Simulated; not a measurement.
# SiC (Moissanite): a point defect seen from the nuclei (Sn on a C site)

Aim: the field gradients and hyperfine parameters at and around a point defect: Sn on a C site in SiC (Moissanite), cell charge -1. The cell is a supercell built from an entry of the Crystallography Open Database (COD). Planned: a single point, then a relaxation, then a check of method with width with xc.

Computed with an electronic-structure code (DFT, PBE, plane-wave PAW, default files, scalar-relativistic, as far as a step names no other, unless a step's input says otherwise).

**1. The structure to begin with**

Symmetry: P3m1, No. 156, trigonal system. Conventional cell: a = 6.152 Å, b = 6.152 Å, c = 10.096 Å, α = 90.00°, β = 90.00°, γ = 120.00°. Around Si (site symmetry 3m) lie 3 C at 1.87 Å and 1 Sn at 1.94 Å. Si (site symmetry 3m) is surrounded by 4 C at 1.87 to 1.94 Å. Si (site symmetry m) has 4 C at 1.87 to 1.94 Å as nearest neighbours. Si (site symmetry m) has 3 C at 1.87 to 1.94 Å and 1 Sn at 1.87 Å as nearest neighbours. Only part of the 16 independent sites is listed.

As a file:

```
CELL_PARAMETERS angstrom
6.15200 0.00000 0.00000
-3.07600 5.32779 0.00000
0.00000 0.00000 10.09600
ATOMIC_POSITIONS crystal
Si 0.16667 0.33333 0.00000
Si 0.16667 0.33333 0.50000
Si 0.16667 0.83333 0.00000
Si 0.16667 0.83333 0.50000
Si 0.66667 0.33333 0.00000
Si 0.66667 0.33333 0.50000
Si 0.66667 0.83333 0.00000
Si 0.66667 0.83333 0.50000
Si 0.33333 0.16667 0.25000
Si 0.33333 0.16667 0.75000
Si 0.33333 0.66667 0.25000
Si 0.33333 0.66667 0.75000
Si 0.83333 0.16667 0.25000
Si 0.83333 0.16667 0.75000
Si 0.83333 0.66667 0.25000
Si 0.83333 0.66667 0.75000
Sn 0.16667 0.33333 0.19250
C 0.16667 0.33333 0.69250
C 0.16667 0.83333 0.19250
C 0.16667 0.83333 0.69250
C 0.66667 0.33333 0.19250
C 0.66667 0.33333 0.69250
C 0.66667 0.83333 0.19250
C 0.66667 0.83333 0.69250
C 0.33333 0.16667 0.44250
C 0.33333 0.16667 0.94250
C 0.33333 0.66667 0.44250
C 0.33333 0.66667 0.94250
C 0.83333 0.16667 0.44250
C 0.83333 0.16667 0.94250
C 0.83333 0.66667 0.44250
C 0.83333 0.66667 0.94250
```

Atom 17 of the input is the impurity.

**2. Gradients at the starting positions**

input.yaml

```yaml
crystal:
  lattice:
    - [6.152, 0.0, 0.0]
    - [-3.076, 5.327788284, 0.0]
    - [0.0, 0.0, 10.096]
  atoms:
    - { symbol: Si, position: [0.1666666666, 0.3333333334, 0.0] }
    - { symbol: Si, position: [0.1666666666, 0.3333333334, 0.5] }
    - { symbol: Si, position: [0.1666666666, 0.8333333334, 0.0] }
    - { symbol: Si, position: [0.1666666666, 0.8333333334, 0.5] }
    - { symbol: Si, position: [0.6666666666, 0.3333333334, 0.0] }
    - { symbol: Si, position: [0.6666666666, 0.3333333334, 0.5] }
    - { symbol: Si, position: [0.6666666666, 0.8333333334, 0.0] }
    - { symbol: Si, position: [0.6666666666, 0.8333333334, 0.5] }
    - { symbol: Si, position: [0.3333333334, 0.1666666666, 0.25] }
    - { symbol: Si, position: [0.3333333334, 0.1666666666, 0.75] }
    - { symbol: Si, position: [0.3333333334, 0.6666666666, 0.25] }
    - { symbol: Si, position: [0.3333333334, 0.6666666666, 0.75] }
    - { symbol: Si, position: [0.8333333334, 0.1666666666, 0.25] }
    - { symbol: Si, position: [0.8333333334, 0.1666666666, 0.75] }
    - { symbol: Si, position: [0.8333333334, 0.6666666666, 0.25] }
    - { symbol: Si, position: [0.8333333334, 0.6666666666, 0.75] }
    - { symbol: Sn, position: [0.1666666666, 0.3333333334, 0.1925], spin: 1.0 }
    - { symbol: C, position: [0.1666666666, 0.3333333334, 0.6925] }
    - { symbol: C, position: [0.1666666666, 0.8333333334, 0.1925] }
    - { symbol: C, position: [0.1666666666, 0.8333333334, 0.6925] }
    - { symbol: C, position: [0.6666666666, 0.3333333334, 0.1925] }
    - { symbol: C, position: [0.6666666666, 0.3333333334, 0.6925] }
    - { symbol: C, position: [0.6666666666, 0.8333333334, 0.1925] }
    - { symbol: C, position: [0.6666666666, 0.8333333334, 0.6925] }
    - { symbol: C, position: [0.3333333334, 0.1666666666, 0.4425] }
    - { symbol: C, position: [0.3333333334, 0.1666666666, 0.9425] }
    - { symbol: C, position: [0.3333333334, 0.6666666666, 0.4425] }
    - { symbol: C, position: [0.3333333334, 0.6666666666, 0.9425] }
    - { symbol: C, position: [0.8333333334, 0.1666666666, 0.4425] }
    - { symbol: C, position: [0.8333333334, 0.1666666666, 0.9425] }
    - { symbol: C, position: [0.8333333334, 0.6666666666, 0.4425] }
    - { symbol: C, position: [0.8333333334, 0.6666666666, 0.9425] }
magnetization:
  spin_polarized: true
total_charge: -1
kpoints:
  mp_grid: { grid: [4, 4, 2] }
scf:
  occupations: { method: fermi_dirac, width: 0.01 }
hamiltonian:
  xc: pbe
  pseudopotentials: { kind: paw }
output:
  forces: true
  stress: true
  populations: true
  efg: { quadrupole_moments_barn: { Sn: -0.132 }, contact_densities: true }
```

Command:

```console
$ dft run input.yaml --threads 1 --pin off --max-ram 3072MiB --backend cpu --events-out ev --progress --plain --runs-dir out
```

Standard output:

```text
Warning: RAYON_NUM_THREADS=1 ignored (pool sized by the plan → 1); use --threads N
Sn: output.efg is read without spin–orbit coupling, which moves field gradients at and beside such atoms by some per cent and up to a factor of two; PAW files take it under magnetization.noncollinear and magnetization.spin_orbit
Engine: dft, x86_64-unknown-linux-gnu
Pseudopotentials: kind: paw
Pseudopotential: Si, paw, valence charge 4, recommended cutoff 420 eV (normal), Si.paw
Pseudopotential: Sn, paw, valence charge 14, recommended cutoff 420 eV (normal), Sn.paw
Pseudopotential: C, paw, valence charge 4, recommended cutoff 420 eV (normal), C.paw
Functional definition: PBE
  parameter kappa = 0.804
  parameter beta = 0.06672455060314922
  exchange = pbe_x(kappa = kappa, mu = beta*pi^2/3)
  correlation = pbe_c(beta = beta)
Crystal: 32 atoms, lattice volume = 330.912 Å³
Basis set: ecut = 420 eV, 6459 PW (Γ), exchange–correlation on 90×90×144 points (8 copies of the dense FFT grid, shifted against one another)
Bands: 102, of which v1, the nominal top of the filled ones, is band 70 counted from 1 (69 counted from 0)
Symmetry: 6 space group operations
Space group: P3m1 (ITA 156), of the structure as read, at distance tolerance 6.9e-5 Å
Magnetic group: BNS 156.49 (UNI 1279), of the structure as read, at distance tolerance 6.9e-5 Å
k-points: 8 of 32 (time reversal used)
Non-local potential: Si, projectors of the file, l = 0: 2, l = 1: 2, l = 2: 2
Non-local potential: Sn, projectors of the file, l = 0: 2, l = 1: 2, l = 2: 2, l = 3: 2
Non-local potential: C, projectors of the file, l = 0: 2, l = 1: 2, l = 2: 1
PAW form: soft (Blöchl's): semilocal exchange-correlation on the pseudo side does not see the compensation charge
PAW one-centre angular grid: Si, 110 points (default); XC on 64 Gauss nodes
PAW one-centre angular grid: Sn, 590 points (default); XC on 64 Gauss nodes
PAW one-centre angular grid: C, 110 points (default); XC on 64 Gauss nodes
Initial density: superposition of atomic densities (chi_scale 0.1, normalization cell)
Starting moments: Σ|m| = 1 μB on 1 of 32 sites
Initial wavefunctions: pseudopotential atomic-orbital guess
Functional: x = pbe(κ = 0.804, μ = 0.2195149727645171), c = pbe(β = 0.06672455060314922)
SCF iter   1: F=—  HF=-19957.665647 eV  |F-HF|=—  |Δ(HF+E_count)|=         —  Δρ=7.54e-2 (↑7.54e-2 ↓7.26e-2)  dr2=8.37e1  dr2_m=6.15e-1  M=0.156 μB ∫|m|=0.161 μB  β_m=0.30  ethr=3.10e-3  ⟨swp⟩=7.4  Hψ=8184  notcnv=0  defer=131
preconditioner: auto → Kerker (q_TF=auto, 2.361 Å⁻¹)  [metal: Δε(μ)=0.016 eV  Ē_g=12.724 eV  σ=0.010 eV  W_gap=0.37  n_scr=72 (ndim 8)  ℏωp=23.2 eV  f_vac=0.000  D(μ)=9.91/eV (n_scr^D=66)]
spin=Collinear: Kerker preconditioning applied to the charge; magnetization (m = ρ↑ − ρ↓) channel mixes plain (no charge-response kernel on spin).
SCF iter   2: F=—  HF=-19942.165362 eV  |F-HF|=—  |Δ(HF+E_count)|=    1.55e1  Δρ=4.74e-2 (↑4.74e-2 ↓4.55e-2)  dr2=3.25e1  dr2_m=3.11e-1  M=0.130 μB ∫|m|=0.136 μB  β_m=0.30  ethr=3.10e-3  ⟨swp⟩=2.9  Hψ=3105  notcnv=0  defer=383
SCF iter   3: F=—  HF=-19932.794162 eV  |F-HF|=—  |Δ(HF+E_count)|=    9.37e0  Δρ=1.63e-2 (↑1.61e-2 ↓1.63e-2)  dr2=1.74e0  dr2_m=1.55e-1  M=0.086 μB ∫|m|=0.097 μB  β_m=0.30  ethr=3.10e-3  ⟨swp⟩=3.1  Hψ=2768  notcnv=0  defer=388
[... 4 lines left out ...]
spin-set hold released at iteration 6 (site moments contracting): the magnetisation degrees of freedom join the quasi-Newton model from the next iteration; the mixer history was flushed
[... 7 lines left out ...]
SCF iter  14: F=—  HF=-19932.604638 eV  |F-HF|=—  |Δ(HF+E_count)|=   1.78e-6  Δρ=3.32e-6 (↑3.32e-6 ↓3.23e-6)  dr2=1.10e-8  dr2_m=3.19e-8  M=0.015 μB ∫|m|=0.017 μB  β_m=0.99  ethr=1.56e-11  ⟨swp⟩=6.9  Hψ=6990  notcnv=0
SCF iter  15: F=—  HF=-19932.604639 eV  |F-HF|=—  |Δ(HF+E_count)|=   1.10e-6  Δρ=6.66e-7 (↑5.61e-7 ↓6.66e-7)  dr2=2.03e-8  dr2_m=2.85e-10  M=0.001 μB ∫|m|=0.001 μB  β_m=0.99  ethr=7.95e-12  ⟨swp⟩=7.4  Hψ=7688  notcnv=0
SCF iter  16: F=-19932.604639 eV  HF=-19932.604639 eV  |F-HF|=3.12e-9  |Δ(HF+E_count)|=   4.23e-9  Δρ=2.65e-7 (↑2.30e-7 ↓2.65e-7)  dr2=4.05e-9  dr2_m=6.13e-11  M=0.001 μB ∫|m|=0.001 μB  ethr=7.95e-12  ⟨swp⟩=3.0  Hψ=3864  notcnv=0
SCF 1 converged in 16 iterations: F = -19932.604639 eV  dr2 = 4.05e-9
WARN: the starting moments were not kept: the SCF closed with an absolute magnetisation of 6.8e-4 μB, where they sum to 1 μB in size (1 site). That is at most 0.1 of that sum. Measured as dr2_m measures the in/out step, that magnetisation stands 5.8e-9 eV from none, at or under the dr2_threshold of 1.0e-7 eV: it is no larger than a step whose dr2_m would equal this threshold. The system may hold no moment; this SCF shows only that its start led to no more than that. To try another start: raise the starting moments (crystal.atoms[].spin, magnetization.per_species, magnetization.initial_magnetization, or on a non-collinear deck that types none of these the spinor_matrix: blocks that start its atoms; where the total moment is fixed, keep their sum and leave initial_magnetization as it is; typed ones take the place of any that the run laid by itself, positive ones on a crystal's lanthanoids without a Hubbard term where scf.initial_density.shell_occupations: [] is typed) or, if the notice of its spin-set hold's release reads "site moments contracting" or "site moments show no strong build", lengthen the hold (scf.mixing.spin_hold: { on: { confirm: 4 } }). Each may lead to a state that holds a moment. A second SCF, from the converged charge density, with the starting moments and any scf.initial_density.shell_occupations laid on it anew, would have followed, and was not run: the deck does not ask for one (magnetization.retry_lost_moments is false, the default). To let it run, set magnetization.retry_lost_moments: true and run the deck again, where that key's refused combinations let it; where memory then withholds it, that run's warning says so.
SCF converged after 16 iterations
Magnetization: 0.0006 μB (69.5003 up, 69.4997 down)
Absolute magnetization: 0.0007 μB (∫|ρ↑−ρ↓|, with the PAW one-centre terms)
Spin contamination: 0.0000 ħ² per cell (⟨S²⟩ above its minimum at these occupations)
Per-site moments (μB) at R_I (Å): [(7.900990124990816e-6, 0.7707161307848719), (9.161660267970999e-6, 0.7707161307848719), (7.992631457829084e-6, 0.7707161307848718), (8.647304862865321e-6, 0.7707161307848718), (7.992631457856878e-6, 0.7707161307848719), (8.647304862887017e-6, 0.7707161307848719), (7.992631457826668e-6, 0.7707161307848718), (8.647304862853267e-6, 0.7707161307848718), (6.961832164233249e-6, 0.7707161307848718), (6.014275975050154e-6, 0.7707161307848718), (6.961832164182996e-6, 0.7707161307848719), (6.014275975028771e-6, 0.7707161307848719), (6.961832164232705e-6, 0.7707161307848718), (6.014275975074136e-6, 0.7707161307848718), (5.822076286005297e-6, 0.7707161307848719), (6.167912641735452e-6, 0.7707161307848719), (4.651493997771651e-6, 0.7707161307848719), (-8.269736078892796e-7, 0.7707161307848719), (-1.5221311590226705e-7, 0.7707161307848718), (-2.1628238065435855e-6, 0.7707161307848718), (-1.5221311580367135e-7, 0.7707161307848719), (-2.162823806537915e-6, 0.7707161307848719), (-1.5221311588043843e-7, 0.7707161307848718), (-2.1628238065430045e-6, 0.7707161307848718), (-9.020570122526555e-7, 0.7707161307848718), (1.3711652773826086e-6, 0.7707161307848718), (-9.020570122486085e-7, 0.7707161307848719), (1.3711652773932546e-6, 0.7707161307848719), (-9.020570122735418e-7, 0.7707161307848718), (1.3711652774148996e-6, 0.7707161307848718), (1.6340774631015244e-6, 0.7707161307848719), (-2.8307578390996345e-6, 0.7707161307848719)]
Free energy (F): -19932.604639 eV
Harris-Foulkes:  -19932.604639 eV  (|F-HF|=3.12e-9)
Internal energy: -19932.600902 eV  (E = F + TS)
E sigma→0 (E₀):  -19932.602771 eV
Entropy (-TS):   -0.003738 eV (-0.117 meV/atom)
Fermi energy:    13.395310 eV
--- Per-component energies (eV) ---
[... 15 lines left out ...]
--- Forces (eV/Å), atoms counted from 1 ---
  atom   1  Si     0.00000000    -0.00000000   -15.28784494
  atom   2  Si     0.00000000    -0.00000000     1.15914952
  atom   3  Si    -0.02704945    -0.01561701     0.79959188
  atom   4  Si     0.09506580     0.05488626     0.79999086
  atom   5  Si     0.00000000     0.03123401     0.79959188
  atom   6  Si     0.00000000    -0.10977252     0.79999086
[... 26 lines left out ...]
  max |Σ_I F_I| component: 2.84e-5 eV/Å
--- Stress (GPa, compression-positive) ---
       32.179936       0.000000       0.000000
        0.000000      32.179936      -0.000000
       -0.000000      -0.000000      21.522952
  P = ⅓ Tr σ = 28.6276 GPa (286.276 kbar)
--- PAW observables at the nuclei: V_zz in 10²¹ V/m², potentials from the cell's mean, atoms counted from 1 ---
  atom   1  Si V_zz =    -3.631506   η = 0.0000   by run symmetry: allowed
            electrostatic potential = -1364.054602 V   contact ρ = 12808.786824 e/Å³   contact ρ_s (e/Å³): all electrons +0.000422, valence +0.000419
  atom   2  Si V_zz =    +1.684527   η = 0.0000   by run symmetry: allowed
            electrostatic potential = -1363.253269 V   contact ρ = 12807.536874 e/Å³   contact ρ_s (e/Å³): all electrons +0.000536, valence +0.000535
  atom   3  Si V_zz =    +1.621566   η = 0.0817   by run symmetry: allowed
            electrostatic potential = -1363.243781 V   contact ρ = 12807.396201 e/Å³   contact ρ_s (e/Å³): all electrons +0.000455, valence +0.000454
  atom   4  Si V_zz =    +1.773392   η = 0.0453   by run symmetry: allowed
            electrostatic potential = -1363.240298 V   contact ρ = 12807.438513 e/Å³   contact ρ_s (e/Å³): all electrons +0.000564, valence +0.000562
  atom   5  Si V_zz =    +1.621566   η = 0.0817   by run symmetry: allowed
            electrostatic potential = -1363.243781 V   contact ρ = 12807.396201 e/Å³   contact ρ_s (e/Å³): all electrons +0.000455, valence +0.000454
  atom   6  Si V_zz =    +1.773392   η = 0.0453   by run symmetry: allowed
            electrostatic potential = -1363.240298 V   contact ρ = 12807.438514 e/Å³   contact ρ_s (e/Å³): all electrons +0.000564, valence +0.000562
  atom   7  Si V_zz =    +1.621566   η = 0.0817   by run symmetry: allowed
            electrostatic potential = -1363.243781 V   contact ρ = 12807.396201 e/Å³   contact ρ_s (e/Å³): all electrons +0.000455, valence +0.000454
  atom   8  Si V_zz =    +1.773392   η = 0.0453   by run symmetry: allowed
            electrostatic potential = -1363.240298 V   contact ρ = 12807.438513 e/Å³   contact ρ_s (e/Å³): all electrons +0.000564, valence +0.000562
  atom   9  Si V_zz =    -5.306248   η = 0.5160   by run symmetry: allowed
            electrostatic potential = -1364.189291 V   contact ρ = 12810.044046 e/Å³   contact ρ_s (e/Å³): all electrons +0.000400, valence +0.000397
  atom  10  Si V_zz =    +1.510112   η = 0.0321   by run symmetry: allowed
            electrostatic potential = -1363.216207 V   contact ρ = 12807.363865 e/Å³   contact ρ_s (e/Å³): all electrons +0.000369, valence +0.000367
  atom  11  Si V_zz =    -5.306248   η = 0.5160   by run symmetry: allowed
            electrostatic potential = -1364.189291 V   contact ρ = 12810.044047 e/Å³   contact ρ_s (e/Å³): all electrons +0.000400, valence +0.000397
  atom  12  Si V_zz =    +1.510112   η = 0.0321   by run symmetry: allowed
            electrostatic potential = -1363.216207 V   contact ρ = 12807.363865 e/Å³   contact ρ_s (e/Å³): all electrons +0.000368, valence +0.000367
  atom  13  Si V_zz =    -5.306248   η = 0.5160   by run symmetry: allowed
            electrostatic potential = -1364.189291 V   contact ρ = 12810.044046 e/Å³   contact ρ_s (e/Å³): all electrons +0.000400, valence +0.000397
  atom  14  Si V_zz =    +1.510112   η = 0.0321   by run symmetry: allowed
            electrostatic potential = -1363.216207 V   contact ρ = 12807.363865 e/Å³   contact ρ_s (e/Å³): all electrons +0.000369, valence +0.000367
  atom  15  Si V_zz =    +1.917208   η = 0.0000   by run symmetry: allowed
            electrostatic potential = -1363.291346 V   contact ρ = 12807.321988 e/Å³   contact ρ_s (e/Å³): all electrons +0.000338, valence +0.000337
  atom  16  Si V_zz =    +1.685656   η = 0.0000   by run symmetry: allowed
            electrostatic potential = -1363.195001 V   contact ρ = 12807.379152 e/Å³   contact ρ_s (e/Å³): all electrons +0.000401, valence +0.000399
  atom  17  Sn V_zz =    +8.136891   η = 0.0000   by run symmetry: allowed   C_q = -25.9709 MHz
            electrostatic potential = -8174.014527 V   contact ρ = 1236421.094629 e/Å³   contact ρ_s (e/Å³): all electrons -0.000056, valence -0.000047
  atom  18  C  V_zz =    +0.252560   η = 0.0000   by run symmetry: allowed
            electrostatic potential = -419.699411 V   contact ρ = 866.990661 e/Å³   contact ρ_s (e/Å³): all electrons +0.000074, valence +0.000069
  atom  19  C  V_zz =    +0.429146   η = 0.9466   by run symmetry: allowed
            electrostatic potential = -419.868116 V   contact ρ = 867.168762 e/Å³   contact ρ_s (e/Å³): all electrons +0.000072, valence +0.000067
  atom  20  C  V_zz =    +0.198435   η = 0.0683   by run symmetry: allowed
            electrostatic potential = -419.723240 V   contact ρ = 866.956799 e/Å³   contact ρ_s (e/Å³): all electrons +0.000019, valence +0.000014
  atom  21  C  V_zz =    +0.429146   η = 0.9466   by run symmetry: allowed
            electrostatic potential = -419.868116 V   contact ρ = 867.168762 e/Å³   contact ρ_s (e/Å³): all electrons +0.000072, valence +0.000067
  atom  22  C  V_zz =    +0.198435   η = 0.0683   by run symmetry: allowed
            electrostatic potential = -419.723240 V   contact ρ = 866.956799 e/Å³   contact ρ_s (e/Å³): all electrons +0.000019, valence +0.000014
  atom  23  C  V_zz =    +0.429146   η = 0.9466   by run symmetry: allowed
            electrostatic potential = -419.868116 V   contact ρ = 867.168762 e/Å³   contact ρ_s (e/Å³): all electrons +0.000072, valence +0.000067
  atom  24  C  V_zz =    +0.198435   η = 0.0683   by run symmetry: allowed
            electrostatic potential = -419.723240 V   contact ρ = 866.956799 e/Å³   contact ρ_s (e/Å³): all electrons +0.000019, valence +0.000014
  atom  25  C  V_zz =    +0.183364   η = 0.1554   by run symmetry: allowed
            electrostatic potential = -419.759360 V   contact ρ = 867.052890 e/Å³   contact ρ_s (e/Å³): all electrons +0.000094, valence +0.000087
  atom  26  C  V_zz =    +0.211542   η = 0.7763   by run symmetry: allowed
            electrostatic potential = -419.766626 V   contact ρ = 867.047684 e/Å³   contact ρ_s (e/Å³): all electrons +0.000136, valence +0.000130
  atom  27  C  V_zz =    +0.183364   η = 0.1554   by run symmetry: allowed
            electrostatic potential = -419.759360 V   contact ρ = 867.052890 e/Å³   contact ρ_s (e/Å³): all electrons +0.000094, valence +0.000087
  atom  28  C  V_zz =    +0.211542   η = 0.7763   by run symmetry: allowed
            electrostatic potential = -419.766626 V   contact ρ = 867.047684 e/Å³   contact ρ_s (e/Å³): all electrons +0.000136, valence +0.000130
  atom  29  C  V_zz =    +0.183364   η = 0.1554   by run symmetry: allowed
            electrostatic potential = -419.759360 V   contact ρ = 867.052890 e/Å³   contact ρ_s (e/Å³): all electrons +0.000094, valence +0.000087
  atom  30  C  V_zz =    +0.211542   η = 0.7763   by run symmetry: allowed
            electrostatic potential = -419.766626 V   contact ρ = 867.047684 e/Å³   contact ρ_s (e/Å³): all electrons +0.000136, valence +0.000130
  atom  31  C  V_zz =    +0.208963   η = 0.0000   by run symmetry: allowed
            electrostatic potential = -419.743296 V   contact ρ = 866.994820 e/Å³   contact ρ_s (e/Å³): all electrons +0.000155, valence +0.000148
  atom  32  C  V_zz =    +0.222450   η = 0.0000   by run symmetry: allowed
            electrostatic potential = -419.723498 V   contact ρ = 866.958784 e/Å³   contact ρ_s (e/Å³): all electrons +0.000012, valence +0.000007
--- Band table (eV; the first three rows and the last of 16) ---
[... 4 lines left out ...]
--- Löwdin populations: 32 sites ---
  site symbol       q [e]    m [muB]
[... 32 lines left out ...]
  spilling = 0.011522 (of n_electrons = 139.000000)
```

It took 1.7 min on 1 thread of Intel Xeon Platinum 8259CL at 2.50GHz (Skylake/Cascade Lake), shared host; peak memory 0.95 GiB.

The run ends with no gap over 0.1 eV on the mesh, largest force 20.467 eV/Å, pressure 28.6 GPa.

Like atoms gathered into sites: 11 of 16, those nearest the defect, the farthest of each element and the two largest gradients.

```tsv
site	atoms	distance from the defect (Å)	V_zz (10²¹ V/m²)	η	C_Q (MHz)
Sn	17	0.00	8.14	0.00	–
Si9	9, 11, 13	1.87	-5.31	0.52	–
Si1	1	1.94	-3.63	0.00	–
C19	19, 21, 23	3.08	0.43	0.95	–
C25	25, 27, 29	3.09	0.18	0.16	–
C26	26, 28, 30	3.09	0.21	0.78	–
Si2	2	3.10	1.68	0.00	–
Si15	15	3.60	1.92	0.00	–
Si3	3, 5, 7	3.64	1.62	0.08	–
Si16	16	5.71	1.69	0.00	–
C20	20, 22, 24	5.91	0.20	0.07	–
```

Conventions: |V_zz| ≥ |V_yy| ≥ |V_xx|, η = (V_xx − V_yy)/V_zz, C_Q = eQV_zz/h. Q values from Pyykkö, Mol. Phys. 116, 1328 (2018). A dash under C_Q marks elements without a common quadrupolar isotope.

Direction of the V_zz axis (Cartesian unit vector):

```tsv
site	atom	x	y	z
Si1	1	0.00	0.00	1.00
Si2	2	0.00	0.00	1.00
Si3	3	0.01	0.00	1.00
Si4	4	-0.02	-0.01	1.00
Si9	9	0.84	-0.49	0.24
Si10	10	-0.03	0.02	1.00
Si15	15	0.00	0.00	1.00
Si16	16	0.00	0.00	1.00
Sn	17	0.00	0.00	1.00
C18	18	0.00	0.00	1.00
```

[end of part 1 of 3]
